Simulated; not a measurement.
**BeLi+ (singlet): trial inputs and their diagnosis at distance Li1–Be2 = 3.534 Å**

3 inputs are run for BeLi+ (singlet) as typed; the log has to tell whether the result can be used and what must change.

Computed with an electronic-structure code, Gaussian basis. Level: the settings change from run to run.

30 further runs of the same task are left out: 3 for a known fault of the program, 23 that didn't finish, 4 set aside as unsound or not needed.

## 1. The system

The geometry derives from a PBE0/def2-TZVP stationary point (not a proven minimum). One bond is set to the value named and the two fragments are kept rigid.

2 atoms, charge 1, spin multiplicity 1.

Atoms are counted from 1 here; the program's logs count them from 0.

No contacts short enough for the rule that draws bonds.

## 2. Input 1

in.yaml

```yaml
crystal:
  periodic: [false, false, false]
  atoms:
    - {symbol: Li, position_ang: [0.000000, 0.000000, 0.000000]}
    - {symbol: Be, position_ang: [0.000000, 0.000000, 3.534000]}
basis:
  gaussian: {orbitals: cc-pVDZ, point_charges: [{charge: -1.00, position_ang: [3.520, -0.802, -0.479]}]}
total_charge: 1
correlation: {method: sc_nevpt2, electrons: valence, active_space: {window: {electrons: 2, orbitals: 2}, states: [{multiplicity: 1, weights: [1, 1, 1, 1, 1, 1, 1, 1, 1, 1, 1, 1, 1, 1, 1, 1, 1, 1, 1, 1, 1, 1, 1, 1, 1, 1, 1, 1, 1, 1]}]}}
```

Started as:

```bash
dft run in.yaml --threads 1 --pin off --events-out ev --progress --plain --max-ram 2393MiB
```

Standard output:

```text
Functional definition: HF
  name "HF"
  cite "Fock, Z. Phys. 61, 126 (1930) doi:10.1007/BF01340294"
  parent pbe
  exchange = exact_x
  correlation = 0
486 factors; integrals over basis functions are off by at most 1.3e-7 eV
mean field evaluation 1: about -597.5121 eV, gradient 2.5e0 eV
mean field evaluation 2: about -597.5125 eV, gradient 2.5e0 eV
mean field evaluation 4: about -597.6032 eV, gradient 9.7e-2 eV
mean field evaluation 8: about -597.6032 eV, gradient 1.3e-6 eV
mean field -597.60319472 eV, -21.9615123360 hartree, gradient 5.2e-6 eV, S^2 0.000000; 1 other end points of the search recorded, 0 dependent functions left out; unrestricted orbitals would lower it
reference -597.60319472 eV, -21.9615123360 hartree; 3, 3 occupied and 25, 25 virtual orbitals, 486 factors
Error: 30 states are sought, and the space of determinants holds 3 states of this symmetry and spin
```

Wall time 0.21 s (1 thread of Arm Neoverse N1, shared host).

What is wrong: The run stopped with an error. The list of states asked for (weights, spin or count) can't be met. Cure: mend what the message names.

## 3. Input 2

in.yaml

```yaml
crystal:
  periodic: [false, false, false]
  atoms:
    - {symbol: Li, position_ang: [0.000000, 0.000000, 0.000000]}
    - {symbol: Be, position_ang: [0.000000, 0.000000, 3.534000]}
basis:
  gaussian: {orbitals: "6-31G*"}
total_charge: 1
correlation: {method: fic_mrcisd_q, electrons: valence, active_space: {window: {electrons: 2, orbitals: 2}, states: [{multiplicity: 1, weights: [1, 1, 1, 1, 1, 1, 1, 1, 1, 1, 1, 1, 1, 1, 1, 1, 1, 1, 1, 1, 1, 1, 1, 1, 1, 1, 1, 1, 1, 1]}]}}
accuracy: high
```

Same command.

Standard output:

```text
Functional definition: HF
  name "HF"
  cite "Fock, Z. Phys. 61, 126 (1930) doi:10.1007/BF01340294"
  parent pbe
  exchange = exact_x
  correlation = 0
534 factors; integrals over basis functions are off by at most 2.1e-9 eV
mean field evaluation 1: about -593.5976 eV, gradient 2.9e0 eV
mean field evaluation 2: about -593.5982 eV, gradient 2.9e0 eV
mean field evaluation 4: about -593.7313 eV, gradient 1.3e-1 eV
mean field evaluation 8: about -593.7311 eV, gradient 2.0e-8 eV
mean field -593.73106957 eV, -21.8192143614 hartree, gradient 6.6e-9 eV, S^2 0.000000; 0 other end points of the search recorded, 0 dependent functions left out; unrestricted orbitals would lower it
reference -593.73106957 eV, -21.8192143614 hartree; 3, 3 occupied and 27, 27 virtual orbitals, 534 factors
Error: 30 states are sought, and the space of determinants holds 3 states of this symmetry and spin
```

It took 0.27 s on 1 thread of Arm Neoverse N1, shared host.

What is wrong: The run stopped with an error. The list of states asked for (weights, spin or count) can't be met. To mend it, mend what the message names.

## 4. Input 3

in.yaml

```yaml
crystal:
  periodic: [false, false, false]
  atoms:
    - {symbol: Li, position_ang: [0.000000, 0.000000, 0.000000]}
    - {symbol: Be, position_ang: [0.000000, 0.000000, 3.534000]}
basis:
  gaussian: {orbitals: def2-SVP}
total_charge: 1
correlation: {active_space: {window: {electrons: 2, orbitals: 2}}}
scf: {lower_state_search: light}
magnetization: {spin_polarized: true, initial_magnetization: 0}
```

The command is unchanged.

Standard output:

```text
Error: invalid value for `correlation.active_space`: it starts from restricted Hartree–Fock orbitals; set hamiltonian.xc: hf without magnetization.spin_polarized
```

Wall time 0.03 s (1 thread of Arm Neoverse N1, shared host).

What is wrong: The run was refused. An active space is asked on unrestricted orbitals. To mend it, drop spin_polarized: true.

## 5. Summary

| input | level | ended | cause | time |
| --- | --- | --- | --- | --- |
| 1 | NEVPT2(2,2)/cc-pVDZ | stopped by an error | the list of states asked for (weights, spin or count) can't be met | 0.21 s |
| 2 | MRCISD+Q(2,2)/6-31G* | stopped by an error | the list of states asked for (weights, spin or count) can't be met | 0.27 s |
| 3 | CASSCF(2,2)/def2-SVP | refused | an active space is asked on unrestricted orbitals | 0.03 s |

2 stopped by an error, 1 refused.
